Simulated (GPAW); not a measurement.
A run of GPAW 26.7.0 is set up as follows.

File run.py:

```python
from ase import Atoms
from ase.dft.bandgap import bandgap
from ase.io import write
from ase.units import GPa
from gpaw import GPAW, PW, setup_paths

setup_paths.insert(0, '.')

atoms = Atoms(['In', 'In', 'In', 'Cu'],
              cell=[[4.482767, 0.0, 0.0],
                    [0.0, 4.482767, 0.0],
                    [0.0, 0.0, 4.482767]],
              scaled_positions=[[0.503466, 0.488862, 0.001053],
                                [0.497057, -0.00214, 0.495155],
                                [0.006247, 0.500511, 0.503221],
                                [-0.001253, -0.004069, 0.001847]],
              pbc=True)

calc = GPAW(mode=PW(600),
            xc='PBEsol',
            kpts={'size': (6, 6, 6), 'gamma': True},
            occupations={'name': 'fermi-dirac', 'width': 0.05},
            nbands=41,
            convergence={'density': 1e-05, 'energy': 1e-05},
            maxiter=150,
            txt='gpaw.txt')
atoms.calc = calc
energy = atoms.get_potential_energy()
forces = atoms.get_forces()
stress = atoms.get_stress()
calc.write('gs.gpw')
write('result.traj', atoms)
print(f'Energy: {energy:.6f} eV')
print('Forces (eV/A):')
print(forces.round(4))
print('Stress (GPa):', (stress / GPa).round(3))
print('Fermi level:', round(calc.get_fermi_level(), 4), 'eV')
print(f'Gap: {bandgap(calc)[0]:.4f} eV, direct: {bandgap(calc, direct=True)[0]:.4f} eV')
```

Potentials or basis: PAW data sets generated in the run's folder for this functional, pw.

Run with:

```bash
$ gpaw-setup -f PBEsol Cu In
$ OMP_NUM_THREADS=1 python run.py
```

Question: Estimate the pressure.

Answer: -3.2 GPa.

Question: Estimate the largest force.

Answer: 0.107 eV/Å.

Question: Estimate the band gap on the k mesh.

Answer: None (metal or under the smearing width).

Forces on the atoms (eV/Å):
```
In   0.047  0.055 -0.039
In   0.071 -0.060  0.035
In  -0.106  0.010  0.004
Cu  -0.012 -0.004 -0.001
```

Caveat: with these Cu and Au data sets, volumes or pressures lay over 1.5 % or 2 GPa off other programs in two to four cells of ten.

Timing: the PBEsol single point behind this (4 atoms in its input) took 4.9 min (wall time) on one thread of Arm Neoverse V1. The host was shared with other jobs, which can slow a run.
